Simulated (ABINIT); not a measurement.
TaWC2:

```
W Ta C
1.0
     1.57186    0.90751    5.10162
    -1.57186    0.90751    5.10162
     0.00000   -1.81502    5.10162
W Ta C
1 1 2
Direct
  0.00000 0.00000 0.00000
  0.50000 0.50000 0.50000
  0.25093 0.25093 0.25093
  0.74907 0.74907 0.74907
```

The cell comes from a database or a generator and needn't be the stable form of this composition.

```yaml
Program: ABINIT 10.8.3 (patched build)
Task: relaxation of cell and atoms
Functional: PBEsol
Potentials_or_basis: JTH PAW PBE v2.0
Cutoff: 517 eV
k_mesh: 8 × 8 × 8
Occupations: fermi-dirac, width 0.05 eV
Spin: no spin polarisation
```

At the start: pressure -10.2 GPa; volume 10.92 Å³/atom.

Where does the relaxation end?

Over 7 steps the energy falls by 10.4 meV/atom and the volume is 10.60 Å³/atom (-2.9 %); space group R-3m (No. 166, to 0.05 Å).

Step by step:
```
step  energy change (eV)  largest force (eV/Å)  pressure (GPa)  volume (Å³)
   1              0.0000                0.0691          -10.19        43.66
   2             -0.0410                0.0634            0.62        42.32
   3             -0.0415                0.0499            0.02        42.39
   4             -0.0418                0.0289           -0.15        42.41
   5             -0.0415                0.0164           -0.06        42.39
   6             -0.0416                0.0089            0.01        42.39
   7             -0.0416                0.0030            0.03        42.38
```

Final structure:
```
W Ta C
1.0
     1.55349    0.89691    5.06978
    -1.55349    0.89691    5.06978
     0.00000   -1.79381    5.06978
W Ta C
1 1 2
Direct
  0.00000 0.00000 0.00000
  0.50000 0.50000 0.50000
  0.25117 0.25117 0.25117
  0.74883 0.74883 0.74883
```

Caveat: the PAW data sets were made with another functional, which shifts forces and pressure a little.

Cost: the PBEsol cell relaxation behind this (4 atoms in its input) needed 17 min of wall time on one thread of Arm Neoverse V1. The command was `abinit run.abi > log 2>&1`. The host was shared, so the time is rough.
